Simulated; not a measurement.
**ZrC: stress in a strained cell**

Aim: deform ZrC (equal xy, yz and zx engineering shear strains of +2 %) and compute stress, forces and field gradients with LAPW, PAW and all-electron datasets made for the crystal.

Program: an electronic-structure code. Level of theory: DFT PBE, scalar-relativistic. These are calculated values, not measurements.

## Step 1: The starting structure

It takes space group Fm-3m (No. 225, cubic). The conventional cell has a = 4.700 Å, b = 4.700 Å, c = 4.700 Å, α = 90.00°, β = 90.00°, γ = 90.00°. Zr (site symmetry m-3m) has 6 C at 2.35 Å as nearest neighbours. C (site symmetry m-3m) has 6 Zr at 2.35 Å as nearest neighbours.

As a file:

```cif
data_structure
_symmetry_space_group_name_H-M 'Fm-3m'
_symmetry_Int_Tables_number 225
_cell_length_a 4.7004
_cell_length_b 4.7004
_cell_length_c 4.7004
_cell_angle_alpha 90.000
_cell_angle_beta 90.000
_cell_angle_gamma 90.000
_cell_volume 103.85
loop_
_atom_site_label
_atom_site_type_symbol
_atom_site_symmetry_multiplicity
_atom_site_Wyckoff_symbol
_atom_site_fract_x
_atom_site_fract_y
_atom_site_fract_z
_atom_site_occupancy
Zr1 Zr 4 b 0.50000 0.00000 0.00000 1
C1 C 4 a 0.00000 0.00000 0.00000 1
```

The file gives the conventional cell by its symmetry; the runs use the cell typed in the input.

Atoms are numbered in the order of the input: Zr1, C2.

## Step 2: After the deformation

Space group Fm-3m before, R-3m after.

## Step 3: Full-potential LAPW

Input file input.yaml:

```yaml
crystal:
  lattice:
    - [0.0470042, 2.3737121, 2.3737121]
    - [2.3737121, 0.0470042, 2.3737121]
    - [2.3737121, 2.3737121, 0.0470042]
  atoms:
    - { symbol: Zr, position: [0.5, 0.5, 0.5] }
    - { symbol: C, position: [0.0, 0.0, 0.0] }
kpoints:
  mp_grid: { grid: [15, 15, 15] }
  band_path:
    path:
      - [0.0, 0.0, 0.0]
      - [0.5, 0.5, 0.5]
      - [0.2451701269, 0.5, 0.7548298731]
      - [-0.2451701269, 0.2451701269, 0.5]
      - [0.0, 0.0, 0.5]
      - [0.0, 0.0, 0.0]
      - [-0.3725850634, 0.0, 0.3725850634]
      - [0.0, 0.3725850634, 0.6274149366]
      - [0.0, 0.5, 0.5]
    npoints: 5
scf:
  occupations: { method: fermi_dirac, width: 0.05 }
hamiltonian:
  xc: pbe
  pseudopotentials: { kind: all_electron, lapw: { basis_error: 0.00025 } }
output:
  forces: true
  stress: true
  eigenvalues: true
```

Started as:

```bash
$ dft run input.yaml --threads 1 --pin off --max-ram 3072MiB --backend cpu --events-out ev --progress --plain --runs-dir out
```

What it wrote, shortened:

```text
LAPW: plane waves up to 8.854 Å⁻¹, error target 2.5e-4 eV per atom; small_component_spin mean_spin; C in spheres of 1.053 Å, 6 of its electrons in bands, Dirac shells []; Zr in spheres of 1.298 Å, 30 of its electrons in bands, Dirac shells []
[...]
Pseudopotentials: kind: all_electron
Pseudopotential: Zr, LAPW, valence charge 30, Koelling and Harmon's equation, gaussian nucleus
Pseudopotential: C, LAPW, valence charge 6, Koelling and Harmon's equation, gaussian nucleus
Functional definition: PBE
[...]
Crystal: 2 atoms, lattice volume = 25.955 Å³
Basis set: ecut = 298.65623912735083 eV, 313 PW (Γ), exchange–correlation at level 2
Bands: 22, of which v1, the nominal top of the filled ones, is band 18 counted from 1 (17 counted from 0)
Symmetry: 12 space group operations
Space group: R-3m (ITA 166), of the structure as read, at distance tolerance 3.0e-5 Å
k-points: 344 of 3375
[...]
SCF iter   1: F=—  HF=-98967.546610 eV  |F-HF|=—  |Δ(HF+E_count)|=         —  Δρ=1.22e-1  dr2=5.53e0  ethr=1.54e-2  ⟨swp⟩=2.0  Hψ=49780  notcnv=0
[...]
the basis was enlarged: its passes take 366.3 KiB over the memory plan, 1 of 1 planned eigensolver slots
[...]
SCF iter  10: F=-98965.679167 eV  HF=-98965.679167 eV  |F-HF|=1.60e-10  |Δ(HF+E_count)|=   4.40e-8  Δρ=3.32e-6  dr2=2.78e-9  ethr=5.22e-10  ⟨swp⟩=2.0  Hψ=23424  notcnv=0
[...]
NSCF: frozen V_eff on 41 k-points
SCF converged after 10 iterations
Free energy (F): -98965.679167 eV
[...]
E sigma→0 (E₀):  -98965.677865 eV
Entropy (-TS):   -0.002604 eV (-1.302 meV/atom)
Fermi energy:    16.522403 eV
[...]
--- Forces (eV/Å), atoms counted from 1 ---
  atom   1  Zr     0.00000000     0.00000000     0.00000000
  atom   2  C     -0.00000000     0.00000000     0.00000000
[...]
--- Stress (GPa, compression-positive) ---
        1.310092      -3.164473      -3.164473
       -3.164473       1.310092      -3.164473
       -3.164473      -3.164473       1.310092
  P = ⅓ Tr σ = 1.3101 GPa (13.101 kbar)
--- Band table (eV; the first three rows and the last of 344) ---
  k-point 0: bands = ["-381.4063", "-294.2879", "-294.2879", "-294.2866", "-248.0755", "-151.4538", "-151.4538", "-151.4528", "-151.4410", "-151.4410", "-31.5748", "-9.3098", "-9.2757", "-9.2757", "5.2133", "17.3333", "17.3624", "17.5244", "17.5244", "17.7339", "17.7339", "19.3487"]
[...]
```

Run time: 67 s. Hardware: 1 thread of Intel Xeon Platinum 8488C (Sapphire Rapids), shared host; peak memory 0.9 GiB.

In short: pressure 1.31 GPa; no gap.

## Step 4: PAW with frozen cores

Input file input.yaml:

```yaml
crystal:
  lattice:
    - [0.0470042, 2.3737121, 2.3737121]
    - [2.3737121, 0.0470042, 2.3737121]
    - [2.3737121, 2.3737121, 0.0470042]
  atoms:
    - { symbol: Zr, position: [0.5, 0.5, 0.5] }
    - { symbol: C, position: [0.0, 0.0, 0.0] }
kpoints:
  mp_grid: { grid: [15, 15, 15] }
scf:
  occupations: { method: fermi_dirac, width: 0.05 }
hamiltonian:
  xc: pbe
  pseudopotentials: { kind: paw }
output:
  forces: true
  stress: true
  eigenvalues: true
  efg: { contact_densities: true }
  write_density: true
  write_potential: true
  elf: true
  volumetric_format: npy
```

Started as:

```bash
$ dft run input.yaml --threads 1 --pin off --max-ram 3072MiB --backend cpu --events-out ev --progress --plain --runs-dir out
```

What it wrote:

```text
Zr: output.efg is read without spin–orbit coupling, which moves field gradients at and beside such atoms by some per cent and up to a factor of two; PAW files take it under magnetization.noncollinear and magnetization.spin_orbit
Engine: dft
Pseudopotentials: kind: paw
Pseudopotential: Zr, paw, valence charge 12, recommended cutoff 420 eV (normal)
Pseudopotential: C, paw, valence charge 4, recommended cutoff 420 eV (normal)
Functional definition: PBE
  parameter kappa = 0.804
  parameter beta = 0.06672455060314922
  exchange = pbe_x(kappa = kappa, mu = beta*pi^2/3)
  correlation = pbe_c(beta = beta)
Crystal: 2 atoms, lattice volume = 25.955 Å³
Basis set: ecut = 420 eV, 531 PW (Γ), exchange–correlation on 48×48×48 points (8 copies of the dense FFT grid, shifted against one another)
Bands: 12, of which v1, the nominal top of the filled ones, is band 8 counted from 1 (7 counted from 0)
Symmetry: 12 space group operations
Space group: R-3m (ITA 166), of the structure as read, at distance tolerance 3.0e-5 Å
k-points: 344 of 3375
Non-local potential: Zr, projectors of the file, l = 0: 3, l = 1: 2, l = 2: 2, l = 3: 2
Non-local potential: C, projectors of the file, l = 0: 2, l = 1: 2, l = 2: 1
PAW form: soft (Blöchl's): semilocal exchange-correlation on the pseudo side does not see the compensation charge
PAW one-centre angular grid: Zr, 590 points (default); XC on 64 Gauss nodes
PAW one-centre angular grid: C, 110 points (default); XC on 64 Gauss nodes
Initial density: superposition of atomic densities (neutral atoms: chi_scale 0, normalization atom), corrected by the library's trained network
Initial wavefunctions: pseudopotential atomic-orbital guess
Functional: x = pbe(κ = 0.804, μ = 0.2195149727645171), c = pbe(β = 0.06672455060314922)
SCF iter   1: F=—  HF=-4436.481498 eV  |F-HF|=—  |Δ(HF+E_count)|=         —  Δρ=1.34e-3  dr2=3.73e-4  ethr=1.77e-3  ⟨swp⟩=5.0  Hψ=20736  notcnv=0
preconditioner: auto → none  [metal: Δε(μ)=0.015 eV  Ē_g=17.995 eV  σ=0.050 eV  W_gap=0.07  n_scr=8 (ndim 8)  ℏωp=27.3 eV  f_vac=0.000  D(μ)=0.32/eV (n_scr^D=0)  sad-step TF]
SCF iter   2: F=—  HF=-4436.481143 eV  |F-HF|=—  |Δ(HF+E_count)|=   3.54e-4  Δρ=7.56e-4  dr2=1.31e-4  ethr=2.33e-6  ⟨swp⟩=2.1  Hψ=9104  notcnv=0
SCF iter   3: F=—  HF=-4436.481146 eV  |F-HF|=—  |Δ(HF+E_count)|=   2.81e-6  Δρ=2.33e-4  dr2=1.13e-5  ethr=8.16e-7  ⟨swp⟩=2.0  Hψ=5380  notcnv=0
SCF iter   4: F=—  HF=-4436.481142 eV  |F-HF|=—  |Δ(HF+E_count)|=   3.96e-6  Δρ=7.95e-5  dr2=1.24e-6  ethr=7.07e-8  ⟨swp⟩=2.2  Hψ=6674  notcnv=0
iter 5 did not close the SCF: its close was put off for the readings that it lacked (scf_convergence_deferred on its scf_iter line)
SCF iter   5: F=-4436.481142 eV  HF=-4436.481142 eV  |F-HF|=2.48e-9  |Δ(HF+E_count)|=   4.35e-7  Δρ=8.20e-6  dr2=7.59e-9  ethr=7.78e-9  ⟨swp⟩=2.0  Hψ=6845  notcnv=0
SCF iter   6: F=-4436.481142 eV  HF=-4436.481142 eV  |F-HF|=1.55e-9  |Δ(HF+E_count)|=   5.66e-9  Δρ=3.75e-6  dr2=2.18e-9  ethr=4.74e-11  ⟨swp⟩=5.2  Hψ=20530  notcnv=0
SCF 1 converged in 6 iterations: F = -4436.481142 eV  dr2 = 2.18e-9
SCF converged after 6 iterations
Free energy (F): -4436.481142 eV
Harris-Foulkes:  -4436.481142 eV  (|F-HF|=1.55e-9)
Internal energy: -4436.478539 eV  (E = F + TS)
E sigma→0 (E₀):  -4436.479840 eV
Entropy (-TS):   -0.002603 eV (-1.301 meV/atom)
Fermi energy:    14.869772 eV
--- Per-component energies (eV) ---
  E_band       = -48.649883
  E_kinetic    = 422.583668
  E_local      = -594.578543  (includes V_loc(G=0)·N_el)
  E_nonlocal   = 104.423658
  E_hartree    = 178.577024
  E_xc         = -211.451182
  E_vxc        = -252.801420  (∫ρ·V_xc dr)
  E_paw        = -3052.012534  (= ΣΔE_a)
  E_vpaw       = -85.430328  (= ΣTr[D̂ρ^β])
  E_aug_tail   = 0.000033  (compensation charges beyond the density's cutoff)
  E_ewald      = -1284.020664
  E_smearing   = -0.002603  (= −TS)
  E_closure    = -0.000000  (closes the sum)
  Σ components = -4436.481142   (vs F -4436.481142, Δ=0.00e0)
--- Forces (eV/Å), atoms counted from 1 ---
  atom   1  Zr     0.00000000     0.00000000     0.00000000
  atom   2  C     -0.00000000    -0.00000000     0.00000000
  max |Σ_I F_I| component: 1.58e-29 eV/Å
--- Stress (GPa, compression-positive) ---
        1.247276      -3.166187      -3.166187
       -3.166187       1.247276      -3.166187
       -3.166187      -3.166187       1.247276
  P = ⅓ Tr σ = 1.2473 GPa (12.473 kbar)
--- PAW observables at the nuclei: V_zz in 10²¹ V/m², potentials from the cell's mean, atoms counted from 1 ---
  atom   1  Zr V_zz =    -0.249029   η = 0.0000   by run symmetry: allowed
            electrostatic potential = -5929.908697 V   contact ρ = 490519.894273 e/Å³
  atom   2  C  V_zz =    -0.065703   η = 0.0000   by run symmetry: allowed
            electrostatic potential = -423.619381 V   contact ρ = 869.784343 e/Å³
--- Band table (eV; the first three rows and the last of 344) ---
  k-point 0: bands = ["-33.2281", "-10.9624", "-10.9283", "-10.9283", "3.5599", "15.6804", "15.7102", "15.8713", "15.8713", "16.0816", "16.0816", "17.6969"]
  k-point 1: bands = ["-33.2236", "-10.9780", "-10.9566", "-10.9325", "3.6624", "15.0554", "15.0876", "15.3050", "16.0079", "16.2708", "16.5871", "18.2672"]
  k-point 2: bands = ["-33.2107", "-11.0865", "-10.9703", "-10.9444", "3.9577", "14.0422", "14.2391", "14.4715", "16.3279", "16.5942", "16.9954", "19.4049"]
  k-point 343: bands = ["-33.1353", "-11.7576", "-11.0238", "-11.0002", "6.4699", "9.6908", "12.1575", "12.1615", "19.0285", "19.1942", "19.9579", "21.9536"]
```

Run time: 7.6 s. Hardware: 1 thread of Intel Xeon Platinum 8488C (Sapphire Rapids), shared host; peak memory 0.48 GiB.

This run gives: pressure 1.25 GPa; no gap; Vzz Zr1 -0.25 (η = 0.00), C2 -0.07 (η = 0.00) (10²¹ V/m²).

The fields are shown in the conventional cell of this run's space group, carried over from its grid by interpolation.

Density in a lattice plane of the grid's cell (edges 3.29 and 8.30 Å, at 0.000 of the third edge), which holds Zr and C.

Values in e/Å³, 12 rows by 6 columns:
```
0.93 0.59 0.29 0.26 0.29 0.59
0.19 0.19 0.36 0.70 0.36 0.19
0.11 0.14 0.29 0.46 0.29 0.14
0.15 0.19 0.33 0.47 0.33 0.19
2.31 1.08 0.30 0.28 0.30 1.08
2.73 3.34 0.39 0.17 0.39 3.34
2.31 1.08 0.30 0.28 0.30 1.08
0.15 0.19 0.33 0.47 0.33 0.19
0.11 0.14 0.29 0.46 0.29 0.14
0.19 0.19 0.36 0.70 0.36 0.19
0.93 0.59 0.29 0.26 0.29 0.59
1.64 1.24 0.34 0.17 0.34 1.24
```
Columns run along the first of these edges and rows up along the second, over one cell in 6 and 12 even steps from the bottom left corner. Atoms in the plane (fractional): Zr at (0.00, 0.50), C at (0.00, 0.00).

ELF in the same plane.

Ten even steps from ' ' (0.01) to '@' (0.80):
```
**%%@@**::..::**@@%%
@@@@**::......::**@@
**++::..--==--..::++
--::....::--::....::
::::::::::--::::::::
..::==**######**==::
  ..::**%%@@%%**::..
##**--::**%%**::--**
%%@@%%::::==::::%%@@
  **@@==..::..==@@**
%%@@%%::::==::::%%@@
##**--::**%%**::--**
  ..::**%%@@%%**::..
..::==**######**==::
::::::::::--::::::::
--::....::--::....::
**++::..--==--..::++
@@@@**::......::**@@
**%%@@**::..::**@@%%
  ==@@%%==::==%%@@==
```
Columns run along the first of these edges and rows up along the second, over one cell in 10 and 20 even steps from the bottom left corner. Atoms in the plane (fractional): Zr at (0.00, 0.50), C at (0.00, 0.00).

Both are smooth fields of the valence electrons: close to the nuclei they are not physical.

Outside the cores ELF peaks at 0.81 in the shell around C, 0.8 Å from C; 0.81 beside C, off the lines to its neighbours, 0.8 Å from C.

## Step 5: Datasets made for this crystal

Edit input.yaml of step 4 so:

```diff
@@ -14,3 +14,3 @@
   xc: pbe
-  pseudopotentials: { kind: paw }
+  pseudopotentials: { kind: all_electron, datasets: crystal }
 output:
@@ -20,5 +20 @@
   efg: { contact_densities: true }
-  write_density: true
-  write_potential: true
-  elf: true
-  volumetric_format: npy
```

Started as:

```bash
$ dft run input.yaml --threads 1 --pin off --max-ram 3072MiB --backend cpu --events-out ev --progress --plain --runs-dir out
```

What it wrote, shortened:

```text
[...]
Zr: output.efg is read without spin–orbit coupling, which moves field gradients at and beside such atoms by some per cent and up to a factor of two; PAW files take it under magnetization.noncollinear and magnetization.spin_orbit
[...]
Pseudopotentials: kind: all_electron
Pseudopotential: Zr, paw, valence charge 12, recommended cutoff 280 eV (normal), Koelling and Harmon's equation, gaussian nucleus
Pseudopotential: C, paw, valence charge 4, recommended cutoff 280 eV (normal), Koelling and Harmon's equation, gaussian nucleus
Functional definition: PBE
[...]
Crystal: 2 atoms, lattice volume = 25.955 Å³
Basis set: ecut = 280 eV, 283 PW (Γ), exchange–correlation on 40×40×40 points (8 copies of the dense FFT grid, shifted against one another)
Bands: 12, of which v1, the nominal top of the filled ones, is band 8 counted from 1 (7 counted from 0)
Symmetry: 12 space group operations
[...]
--- Forces (eV/Å), atoms counted from 1 ---
  atom   1  Zr     0.00000000    -0.00000000    -0.00000000
  atom   2  C     -0.00000000    -0.00000000    -0.00000000
[...]
--- Stress (GPa, compression-positive) ---
        1.311326      -3.164496      -3.164496
       -3.164496       1.311326      -3.164496
       -3.164496      -3.164496       1.311326
  P = ⅓ Tr σ = 1.3113 GPa (13.113 kbar)
--- PAW observables at the nuclei: V_zz in 10²¹ V/m², potentials from the cell's mean, atoms counted from 1 ---
  atom   1  Zr V_zz =    -0.254241   η = 0.0000   by run symmetry: allowed
            electrostatic potential = -5929.867726 V   contact ρ = 490586.735462 e/Å³
  atom   2  C  V_zz =    -0.070465   η = 0.0000   by run symmetry: allowed
            electrostatic potential = -423.657141 V   contact ρ = 869.932253 e/Å³
--- Band table (eV; the first three rows and the last of 344) ---
  k-point 0: bands = ["-31.5748", "-9.3098", "-9.2757", "-9.2757", "5.2133", "17.3333", "17.3624", "17.5244", "17.5244", "17.7338"]
[...]
```

Run time: 20 s. Hardware: 1 thread of Intel Xeon Platinum 8488C (Sapphire Rapids), shared host; peak memory 0.69 GiB.

Result: pressure 1.31 GPa; no gap; Vzz Zr1 -0.25 (η = 0.00), C2 -0.07 (η = 0.00) (10²¹ V/m²).

## Step 6: Stress and forces compared

Stress (GPa, compression positive):

| method | xx | yy | zz | yz | xz | xy |
| --- | --- | --- | --- | --- | --- | --- |
| LAPW | 1.31 | 1.31 | 1.31 | -3.16 | -3.16 | -3.16 |
| PAW | 1.25 | 1.25 | 1.25 | -3.17 | -3.17 | -3.17 |
| crystal datasets | 1.31 | 1.31 | 1.31 | -3.16 | -3.16 | -3.16 |

```
          method  pressure (GPa)  Vzz Zr1 (10²¹ V/m²)  Vzz C2 (10²¹ V/m²)  SCF cycles, all passes
            LAPW            1.31                    –                   –                      10
             PAW            1.25                -0.25               -0.07                       6
crystal datasets            1.31                -0.25               -0.07                       8
```

## Step 7: What came out

| quantity | value |
| --- | --- |
| pressure | LAPW 1.31, PAW 1.25, crystal datasets 1.31 GPa |
| largest shear or deviatoric stress (LAPW) | 3.16 GPa |

In words: The largest part of the stress beyond the pressure is 3.16 GPa in size; the atoms are carried along and not relaxed. No run of the undeformed cell stands beside it, so the pressure holds what the given cell had before the change. PAW: stress within 0.06 GPa of LAPW. Crystal datasets: stress within 0.01 GPa of LAPW.
